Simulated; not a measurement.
# Si: symmetry broken, then relaxed, part 2 of 3

The task, for Si: break the symmetry and see whether a relaxation comes back and disturb the structure and relax it again.

DFT LDA, scalar-relativistic, plane waves, PAW.

### Step 5. Relaxing from there

input.yaml

```yaml
crystal:
  lattice:
    - [2.6510666862, 0.0, 0.0]
    - [-1.3255333431, 2.2958910974, 0.0]
    - [0.0, 0.0, 4.5417424135]
  atoms:
    - { symbol: Si, position: [0.3238790356, 0.6375649606, 0.2376999167] }
    - { symbol: Si, position: [0.6761209644, 0.3624350394, 0.7623000833] }
basis:
  ecutwfc: 420
kpoints:
  mp_grid: { grid: [12, 12, 8] }
hamiltonian:
  xc: lda
scf:
  occupations: { method: gaussian, width: 0.15 }
output:
  forces: true
  stress: true
  eigenvalues: true
  write_density: true
  write_potential: true
  elf: true
  volumetric_format: npy
relax:
  adjacent_minimum: "off"
  f_tol: 0.01
  max_steps: 80
  cell: { stress_tol: 0.1 }
```

The run is started by

```
> dft run input.yaml --threads 1 --pin off --max-ram 2560MiB --backend cpu --events-out ev --progress --plain --runs-dir out
```

What it wrote:

```text
Warning: RAYON_NUM_THREADS=1 ignored (pool sized by the plan → 1); use --threads N
Engine: dft, x86_64-unknown-linux-gnu
Pseudopotentials: kind: paw
Pseudopotential: Si, paw, valence charge 4, recommended cutoff 420 eV (normal), Si.paw
Functional definition: SPW92
  exchange = slater_x
  correlation = pw_c
Crystal: 2 atoms, lattice volume = 27.644 Å³
Basis set: ecut = 420 eV, 549 PW (Γ)
Bands: 8, of which v1, the nominal top of the filled ones, is band 4 counted from 1 (3 counted from 0)
Symmetry: 2 space group operations
Space group: P-1 (ITA 2), of the structure as read, at distance tolerance 3.0e-5 Å
k-points: 580 of 1152
Non-local potential: Si, projectors of the file, l = 0: 2, l = 1: 2, l = 2: 2
PAW form: soft (Blöchl's): semilocal exchange-correlation on the pseudo side does not see the compensation charge
PAW frozen core: Si, regenerated for the run's functional, and the local potential with it (the file was generated under x = pbe(κ = 0.804, μ = 0.2195149727645171), c = pbe(β = 0.06672455060314922))
PAW one-centre angular grid: Si, 110 points (default); XC on 64 Gauss nodes
Initial density: superposition of atomic densities (neutral atoms: chi_scale 0, normalization atom), corrected by the library's trained network
Initial wavefunctions: pseudopotential atomic-orbital guess
Functional: x = slater, c = lda
SCF iter   1: F=—  HF=-1216.438278 eV  |F-HF|=—  |Δ(HF+E_count)|=         —  Δρ=4.30e-3  dr2=3.55e-3  ethr=1.77e-3  ⟨swp⟩=5.0  Hψ=34974  notcnv=0
preconditioner: auto → none  [metal: Δε(μ)=0.003 eV  Ē_g=10.309 eV  σ=0.150 eV  W_gap=0.01  n_scr=2 (ndim 8)  ℏωp=20.0 eV  f_vac=0.000  D(μ)=0.91/eV (n_scr^D=2)  sad-step TF]
SCF iter   2: F=—  HF=-1216.437467 eV  |F-HF|=—  |Δ(HF+E_count)|=   8.11e-4  Δρ=2.55e-3  dr2=1.32e-3  ethr=4.44e-5  ⟨swp⟩=1.0  Hψ=9287  notcnv=0
SCF iter   3: F=—  HF=-1216.437036 eV  |F-HF|=—  |Δ(HF+E_count)|=   4.31e-4  Δρ=1.74e-4  dr2=2.35e-5  ethr=1.65e-5  ⟨swp⟩=2.0  Hψ=6837  notcnv=0
SCF iter   4: F=—  HF=-1216.437036 eV  |F-HF|=—  |Δ(HF+E_count)|=   1.22e-7  Δρ=1.43e-4  dr2=2.37e-5  ethr=2.94e-7  ⟨swp⟩=2.0  Hψ=6032  notcnv=0
iter 5 did not close the SCF: its close was put off for the readings that it lacked (scf_convergence_deferred on its scf_iter line)
SCF iter   5: F=-1216.437029 eV  HF=-1216.437029 eV  |F-HF|=3.54e-9  |Δ(HF+E_count)|=   6.54e-6  Δρ=8.81e-6  dr2=2.75e-8  ethr=2.94e-7  ⟨swp⟩=2.0  Hψ=5675  notcnv=0
SCF iter   6: F=-1216.437029 eV  HF=-1216.437029 eV  |F-HF|=8.23e-11  |Δ(HF+E_count)|=   2.35e-8  Δρ=2.56e-6  dr2=1.31e-9  ethr=3.44e-10  ⟨swp⟩=6.1  Hψ=25894  notcnv=0
SCF 1 converged in 6 iterations: F = -1216.437029 eV  dr2 = 1.31e-9
relax step   1: F+E_penalty+E_count = -1216.43702918 eV  Δ(F+E_penalty+E_count) = +0.000e0 eV  max|allowed force component| = 4.410e-1 eV/Å  Δτ_max = 0.0000 Å  P = +0.569 GPa  Ω = 27.644 Å³  (6 SCF iters, dr2 threshold 1.00e-7 eV, accepted)
Crystal: 2 atoms, lattice volume = 27.452 Å³
Initial density: handed on by an earlier stage of this run
Initial wavefunctions: those handed on with the density
iter 1 solved again at ethr=1.11e-4 eV; its pass at ethr=3.10e-3 eV (dr2=8.90e-3 eV) is discarded
SCF iter   1: F=—  HF=-1216.463838 eV  |F-HF|=—  |Δ(HF+E_count)|=         —  Δρ=3.17e-3  dr2=9.11e-3  ethr=1.11e-4  ⟨swp⟩=1.0  Hψ=41413  notcnv=0
preconditioner: auto → none  [metal: Δε(μ)=0.006 eV  Ē_g=10.338 eV  σ=0.150 eV  W_gap=0.02  n_scr=2 (ndim 8)  ℏωp=20.0 eV  f_vac=0.000  D(μ)=0.96/eV (n_scr^D=2)]
SCF iter   2: F=—  HF=-1216.462107 eV  |F-HF|=—  |Δ(HF+E_count)|=   1.73e-3  Δρ=1.81e-3  dr2=2.92e-3  ethr=1.11e-4  ⟨swp⟩=2.0  Hψ=6035  notcnv=0
SCF iter   3: F=—  HF=-1216.461324 eV  |F-HF|=—  |Δ(HF+E_count)|=   7.83e-4  Δρ=6.35e-4  dr2=7.98e-5  ethr=3.65e-5  ⟨swp⟩=2.1  Hψ=5899  notcnv=0
SCF iter   4: F=—  HF=-1216.461304 eV  |F-HF|=—  |Δ(HF+E_count)|=   1.92e-5  Δρ=4.78e-5  dr2=4.10e-7  ethr=9.97e-7  ⟨swp⟩=1.7  Hψ=5796  notcnv=0
iter 5 did not close the SCF: its close was put off for the readings that it lacked (scf_convergence_deferred on its scf_iter line)
SCF iter   5: F=-1216.461304 eV  HF=-1216.461304 eV  |F-HF|=6.58e-10  |Δ(HF+E_count)|=   1.22e-9  Δρ=5.58e-6  dr2=5.05e-9  ethr=5.13e-9  ⟨swp⟩=2.0  Hψ=6016  notcnv=0
SCF iter   6: F=-1216.461304 eV  HF=-1216.461304 eV  |F-HF|=2.27e-11  |Δ(HF+E_count)|=  8.80e-11  Δρ=7.79e-7  dr2=1.09e-10  ethr=6.31e-11  ⟨swp⟩=4.9  Hψ=21238  notcnv=0
SCF 2 converged in 6 iterations: F = -1216.461304 eV  dr2 = 1.09e-10
relax step   2: F+E_penalty+E_count = -1216.46130437 eV  Δ(F+E_penalty+E_count) = -2.428e-2 eV  max|allowed force component| = 1.916e-1 eV/Å  Δτ_max = 0.0337 Å  P = +0.728 GPa  Ω = 27.452 Å³  energy of the carried Pulay correction = +6.090e-5 eV  (6 SCF iters, dr2 threshold 2.00e-7 eV, accepted)
Crystal: 2 atoms, lattice volume = 27.839 Å³
Basis set: ecut = 420 eV, 557 PW (Γ)
iter 1 solved again at ethr=2.82e-4 eV; its pass at ethr=3.10e-3 eV (dr2=2.26e-2 eV) is discarded
SCF iter   1: F=—  HF=-1216.485414 eV  |F-HF|=—  |Δ(HF+E_count)|=         —  Δρ=8.28e-3  dr2=2.27e-2  ethr=2.82e-4  ⟨swp⟩=1.0  Hψ=43559  notcnv=0
preconditioner: auto → none  [metal: Δε(μ)=0.008 eV  Ē_g=10.262 eV  σ=0.150 eV  W_gap=0.03  n_scr=2 (ndim 8)  ℏωp=19.9 eV  f_vac=0.000  D(μ)=0.85/eV (n_scr^D=2)]
SCF iter   2: F=—  HF=-1216.481106 eV  |F-HF|=—  |Δ(HF+E_count)|=   4.31e-3  Δρ=3.78e-3  dr2=5.51e-3  ethr=2.82e-4  ⟨swp⟩=2.0  Hψ=5990  notcnv=0
SCF iter   3: F=—  HF=-1216.479989 eV  |F-HF|=—  |Δ(HF+E_count)|=   1.12e-3  Δρ=1.95e-3  dr2=9.15e-4  ethr=6.89e-5  ⟨swp⟩=2.0  Hψ=5961  notcnv=0
SCF iter   4: F=—  HF=-1216.479866 eV  |F-HF|=—  |Δ(HF+E_count)|=   1.23e-4  Δρ=8.67e-4  dr2=1.75e-4  ethr=1.14e-5  ⟨swp⟩=1.0  Hψ=4640  notcnv=0
SCF iter   5: F=—  HF=-1216.479837 eV  |F-HF|=—  |Δ(HF+E_count)|=   2.83e-5  Δρ=1.84e-4  dr2=7.81e-6  ethr=2.19e-6  ⟨swp⟩=1.1  Hψ=4742  notcnv=0
SCF iter   6: F=-1216.479837 eV  HF=-1216.479837 eV  |F-HF|=1.09e-9  |Δ(HF+E_count)|=   5.25e-7  Δρ=1.77e-5  dr2=4.75e-8  ethr=2.50e-9  ⟨swp⟩=7.0  Hψ=30632  notcnv=0
SCF 3 converged in 6 iterations: F = -1216.479837 eV  dr2 = 4.75e-8
relax step   3: F+E_penalty+E_count = -1216.47983692 eV  Δ(F+E_penalty+E_count) = -1.853e-2 eV  max|allowed force component| = 1.392e-1 eV/Å  Δτ_max = 0.1580 Å  P = +0.129 GPa  Ω = 27.839 Å³  energy of the carried Pulay correction = -6.179e-5 eV  (6 SCF iters, dr2 threshold 2.00e-7 eV, accepted)
[... from here on, the SCF cycles and remarks between the steps are left out ...]
relax step   4: F+E_penalty+E_count = -1216.51757860 eV  Δ(F+E_penalty+E_count) = -3.774e-2 eV  max|allowed force component| = 3.000e-1 eV/Å  Δτ_max = 0.1620 Å  P = -0.735 GPa  Ω = 28.379 Å³  energy of the carried Pulay correction = -2.300e-4 eV  (6 SCF iters, dr2 threshold 2.00e-7 eV, accepted)
relax step   5: F+E_penalty+E_count = -1216.60650709 eV  Δ(F+E_penalty+E_count) = -8.893e-2 eV  max|allowed force component| = 3.904e-1 eV/Å  Δτ_max = 0.1949 Å  P = -1.978 GPa  Ω = 29.067 Å³  energy of the carried Pulay correction = -4.399e-4 eV  (6 SCF iters, dr2 threshold 2.00e-7 eV, accepted)
relax step   6: F+E_penalty+E_count = -1216.71743706 eV  Δ(F+E_penalty+E_count) = -1.109e-1 eV  max|allowed force component| = 2.859e-1 eV/Å  Δτ_max = 0.1948 Å  P = -2.723 GPa  Ω = 29.636 Å³  energy of the carried Pulay correction = -6.096e-4 eV  (6 SCF iters, dr2 threshold 2.00e-7 eV, accepted)
relax step   7: F+E_penalty+E_count = -1216.83144990 eV  Δ(F+E_penalty+E_count) = -1.140e-1 eV  max|allowed force component| = 9.935e-2 eV/Å  Δτ_max = 0.2000 Å  P = +2.916 GPa  Ω = 28.444 Å³  energy of the carried Pulay correction = -2.500e-4 eV  (6 SCF iters, dr2 threshold 2.00e-7 eV, accepted)
relax step   8: F+E_penalty+E_count = -1216.85416443 eV  Δ(F+E_penalty+E_count) = -2.271e-2 eV  max|allowed force component| = 9.510e-3 eV/Å  Δτ_max = 0.0888 Å  P = +0.414 GPa  Ω = 29.069 Å³  energy of the carried Pulay correction = -4.405e-4 eV  (6 SCF iters, dr2 threshold 2.00e-7 eV, accepted)
relax step   9: F+E_penalty+E_count = -1216.85487928 eV  Δ(F+E_penalty+E_count) = -7.149e-4 eV  max|allowed force component| = 2.876e-4 eV/Å  Δτ_max = 0.0079 Å  P = +0.112 GPa  Ω = 29.106 Å³  energy of the carried Pulay correction = -4.516e-4 eV  (6 SCF iters, dr2 threshold 2.00e-7 eV, accepted)
relax step  10: F+E_penalty+E_count = -1216.85560543 eV  Δ(F+E_penalty+E_count) = -7.261e-4 eV  max|allowed force component| = 1.742e-4 eV/Å  Δτ_max = 0.0002 Å  P = -0.035 GPa  Ω = 29.174 Å³  energy of the carried Pulay correction = -4.719e-4 eV  (6 SCF iters, dr2 threshold 2.00e-7 eV, accepted)
relax step  11: F+E_penalty+E_count = -1216.85563098 eV  Δ(F+E_penalty+E_count) = -2.555e-5 eV  max|allowed force component| = 9.751e-6 eV/Å  Δτ_max = 0.0000 Å  P = -0.001 GPa  Ω = 29.160 Å³  energy of the carried Pulay correction = -4.678e-4 eV  (6 SCF iters, accepted)
relax step  12: F+E_penalty+E_count = -1216.85721713 eV  Δ(F+E_penalty+E_count) = -1.586e-3 eV  max|allowed force component| = 9.747e-6 eV/Å  Δτ_max = 0.0000 Å  P = +0.055 GPa  Ω = 29.160 Å³  stress off target by 1.34e-1 GPa  SCF on the basis re-selected at this cell (its energy is not comparable with the rows above)  (7 SCF iters)
relax step  13: F+E_penalty+E_count = -1216.85721820 eV  Δ(F+E_penalty+E_count) = -1.070e-6 eV  max|allowed force component| = 3.934e-5 eV/Å  Δτ_max = 0.0000 Å  P = +0.000 GPa  Ω = 29.173 Å³  energy of the carried Pulay correction = -3.471e-6 eV  (6 SCF iters, accepted)
iter 1 solved again at ethr=5.73e-9 eV; its pass at ethr=3.10e-3 eV (dr2=4.58e-7 eV) is discarded
SCF iter   1: F=—  HF=-1216.857223 eV  |F-HF|=—  |Δ(HF+E_count)|=         —  Δρ=6.72e-7  dr2=1.03e-11  ethr=5.73e-9  ⟨swp⟩=3.2  Hψ=51307  notcnv=0
iter 2 did not close the SCF: its close was put off for the readings that it lacked (scf_convergence_deferred on its scf_iter line)
SCF iter   2: F=-1216.857223 eV  HF=-1216.857223 eV  |F-HF|=1.30e-11  |Δ(HF+E_count)|=   1.14e-9  Δρ=3.35e-7  dr2=2.61e-12  ethr=1.00e-12  ⟨swp⟩=2.3  Hψ=7195  notcnv=0
iter 3 did not close the SCF: its close was put off for the readings that it lacked (scf_convergence_deferred on its scf_iter line)
SCF iter   3: F=-1216.857223 eV  HF=-1216.857223 eV  |F-HF|=9.09e-13  |Δ(HF+E_count)|=  1.25e-11  Δρ=3.01e-8  dr2=1.44e-13  ethr=1.00e-12  ⟨swp⟩=1.0  Hψ=4640  notcnv=0
iter 4 did not close the SCF: its close was put off for the readings that it lacked (scf_convergence_deferred on its scf_iter line)
SCF iter   4: F=-1216.857223 eV  HF=-1216.857223 eV  |F-HF|=4.55e-13  |Δ(HF+E_count)|=  9.09e-13  Δρ=9.22e-9  dr2=2.12e-14  ethr=1.00e-12  ⟨swp⟩=1.0  Hψ=4640  notcnv=0
iter 5 did not close the SCF: its close was put off for the readings that it lacked (scf_convergence_deferred on its scf_iter line)
SCF iter   5: F=-1216.857223 eV  HF=-1216.857223 eV  |F-HF|=4.55e-13  |Δ(HF+E_count)|=  6.82e-13  Δρ=5.49e-9  dr2=6.90e-15  ethr=1.00e-12  ⟨swp⟩=1.0  Hψ=4640  notcnv=0
SCF iter   6: F=-1216.857223 eV  HF=-1216.857223 eV  |F-HF|=4.55e-13  |Δ(HF+E_count)|=  2.27e-13  Δρ=1.42e-9  dr2=3.06e-16  ethr=1.00e-12  ⟨swp⟩=2.0  Hψ=13940  notcnv=0
SCF 14 converged in 6 iterations: F = -1216.857223 eV  dr2 = 3.06e-16
relax step  14: F+E_penalty+E_count = -1216.85722257 eV  Δ(F+E_penalty+E_count) = -4.372e-6 eV  max|allowed force component| = 3.939e-5 eV/Å  Δτ_max = 0.0000 Å  P = +0.000 GPa  Ω = 29.173 Å³  stress off target by 2.85e-3 GPa  SCF on the basis re-selected at this cell (its energy is not comparable with the rows above)  (6 SCF iters)
basis re-selected at this cell: Δ(F+E_penalty+E_count) = -4.372e-6 eV, ΔP = -0.000 GPa vs the last step (what re-selecting the basis moved, of the pressure what is left beyond the Pulay correction that the steps carried, after the strain that the cell walked since its last selection, with what the two solves' SCF thresholds leave and, on support functions, any second-order correction that the steps lacked; it is no measure of the basis error at this ecutwfc). This SCF's stress stands 2.85e-3 GPa from its target on what of the cell is left free (relax.cell.stress_tol is 1.00e-1 GPa) and its largest allowed force component is 3.94e-5 eV/Å (relax.f_tol is 1.00e-2 eV/Å): within both
SCF converged after 6 iterations
Free energy (F): -1216.857223 eV
Harris-Foulkes:  -1216.857223 eV  (|F-HF|=4.55e-13)
Internal energy: -1216.849571 eV  (E = F + TS)
E sigma→0 (E₀):  -1216.853397 eV
Entropy (-TS):   -0.007651 eV (-3.826 meV/atom)
Fermi energy:    10.098942 eV
--- Per-component energies (eV) ---
  E_band       = 36.024615
  E_kinetic    = 83.855802
  E_local      = -3.320406  (includes V_loc(G=0)·N_el)
  E_nonlocal   = 53.268668
  E_hartree    = 2.181339
  E_xc         = -111.736845
  E_vxc        = -96.991498  (∫ρ·V_xc dr)
  E_paw        = -971.617016  (= ΣΔE_a)
  E_vpaw       = -5.150641  (= ΣTr[D̂ρ^β])
  E_aug_tail   = 0.000012  (compensation charges beyond the density's cutoff)
  E_ewald      = -269.649786
  E_core_change = 0.168661  (= ΣΔE_core)
  E_smearing   = -0.007651  (= −TS)
  E_closure    = 0.000000  (closes the sum)
  Σ components = -1216.857223   (vs F -1216.857223, Δ=0.00e0)
--- Forces (eV/Å), atoms counted from 1 ---
  atom   1  Si    -0.00000283    -0.00003274     0.00003939
  atom   2  Si     0.00000283     0.00003274    -0.00003939
  max |Σ_I F_I| component: 0.00e0 eV/Å
--- Stress (GPa, compression-positive) ---
        0.002545       0.000827       0.000240
        0.000827       0.000550      -0.001141
        0.000240      -0.001141      -0.002346
  P = ⅓ Tr σ = 0.0002 GPa (0.002 kbar)
--- Band table (eV; the first three rows and the last of 580) ---
  k-point 0: bands = ["-4.0358", "0.8439", "2.8953", "17.6242", "18.0212", "19.8373", "20.8588", "21.4537"]
  k-point 1: bands = ["-3.9444", "0.1900", "3.7147", "15.4992", "19.9086", "20.1040", "20.9295", "21.5264"]
  k-point 2: bands = ["-3.6708", "-0.8392", "5.2391", "13.2239", "20.1219", "21.1409", "21.7413", "22.1961"]
  k-point 579: bands = ["3.6561", "3.6561", "4.5243", "4.5243", "14.0336", "14.0337", "16.8980", "16.8980"]
--- Relaxed structure (12 steps of the walk, 12 accepted, 2 SCFs on fresh bases) ---
  F+E_penalty+E_count = -1216.85722257 eV   max|allowed force component| = 3.939e-5 eV/Å   (the final SCF, on the basis selected at the relaxed cell)
  cell:  # Å, volume = 29.1731 Å³
    - [2.5776247773973564, -0.06520354655925877, -1.026582194146557e-5]
    - [-1.3452803164364322, 2.330104889432094, 3.050923151657972e-5]
    - [-1.7587154319314495e-5, 5.0199554958056734e-5, 4.929197540675012]
  atoms:
    - { symbol: Si, position: [0.5000052783842198, 0.5000092659594464, 0.24999949727316667] }
    - { symbol: Si, position: [0.4999947216157804, 0.4999907340405535, 0.7500005027268333] }
```

It took 3.8 min on 1 thread of Intel Xeon Platinum 8259CL at 2.50GHz (Skylake/Cascade Lake), shared host; peak memory 0.51 GiB.

Step by step:

```csv
step,E - E(step 1) (eV/cell),largest force component (eV/Å),pressure (GPa),volume (Å³)
1,0.0000,0.4410,0.57,27.64
2,-0.0243,0.1916,0.73,27.45
3,-0.0428,0.1392,0.13,27.84
4,-0.0806,0.3000,-0.73,28.38
5,-0.1695,0.3904,-1.98,29.07
6,-0.2804,0.2859,-2.72,29.64
7,-0.3944,0.0994,2.92,28.44
8,-0.4171,0.0095,0.41,29.07
9,-0.4179,0.0003,0.11,29.11
10,-0.4186,0.0002,-0.03,29.17
11,-0.4186,0.0000,0.00,29.16
12,-0.4202,0.0000,0.06,29.16
13,-0.4202,0.0000,0.00,29.17
14,-0.4202,0.0000,0.00,29.17
```

Step 1 is the start. Steps 12, 14 each repeat the geometry before them on a plane-wave basis chosen anew, so the energy can jump there without any move.

|  | before | after | change |
| --- | --- | --- | --- |
| a (Å) | 2.651 | 2.578 | -2.7 % |
| b (Å) | 2.651 | 2.691 | +1.5 % |
| c (Å) | 4.542 | 4.929 | +8.5 % |
| γ (°) | 120.00 | 121.45 | +1.2 % |
| volume (Å³/atom) | 13.82 | 14.59 | +5.5 % |
| shortest distance (Å) | 2.598 | 2.465 | -5.1 % |
| space group (0.01 Å) | P-1 | Cmmm | changed |

Density in a lattice plane of the grid's cell (edges 2.58 and 4.93 Å, at 0.500 of the third edge), which holds Si.

Ten even steps from ' ' (0.06 e/Å³) to '@' (0.48 e/Å³):
```
::::--++##@@@@@@##++--::
----++**%%@@@@@@%%**++--
==++**####******####**++
****####++::..::++####**
**##%%##==..  ..==##%%##
****####++::..::++####**
==++**####******####**++
----++**%%@@@@@@%%**++--
::::--++##@@@@@@##++--::
..::--++##%%@@%%##++--::
::::--++##@@@@@@##++--::
----++**%%@@@@@@%%**++--
==++**####******####**++
****####++::..::++####**
**##%%##==..  ..==##%%##
****####++::..::++####**
==++**####******####**++
----++**%%@@@@@@%%**++--
::::--++##@@@@@@##++--::
..::--++##%%@@%%##++--::
```
Columns run along the first of these edges and rows up along the second, over one cell in 12 and 20 even steps from the bottom left corner. Atoms in the plane (fractional): Si at (0.50, 0.25), Si at (0.50, 0.75).

ELF in the same plane.

Ten even steps from ' ' (0.15) to '@' (0.89):
```
  ..--**%%@@@@@@%%**--..
::--++**##%%%%%%##**++--
++++****++======++****++
**####++--::::::--++####
######++::--++--::++####
**####++--::--::--++####
++++****++======++****++
::--++**##%%%%%%##**++--
  ..--**%%@@@@@@%%**--..
    --**%%@@@@@@%%**--  
  ..--**%%@@@@@@%%**--..
::--++**##%%%%%%##**++--
++++****++======++****++
**####++--::--::--++####
######++::--++--::++####
**####++--::::::--++####
++++****++======++****++
::--++**##%%%%%%##**++--
  ..--**%%@@@@@@%%**--..
    --**%%@@@@@@%%**--  
```
Columns run along the first of these edges and rows up along the second, over one cell in 12 and 20 even steps from the bottom left corner. Atoms in the plane (fractional): Si at (0.50, 0.25), Si at (0.50, 0.75).

Both are smooth fields of the valence electrons: close to the nuclei they are not physical.

Outside the cores ELF peaks at 0.89 on the Si–Si line, 1.2 Å from Si.

(Part 2 of 3 ends here.)
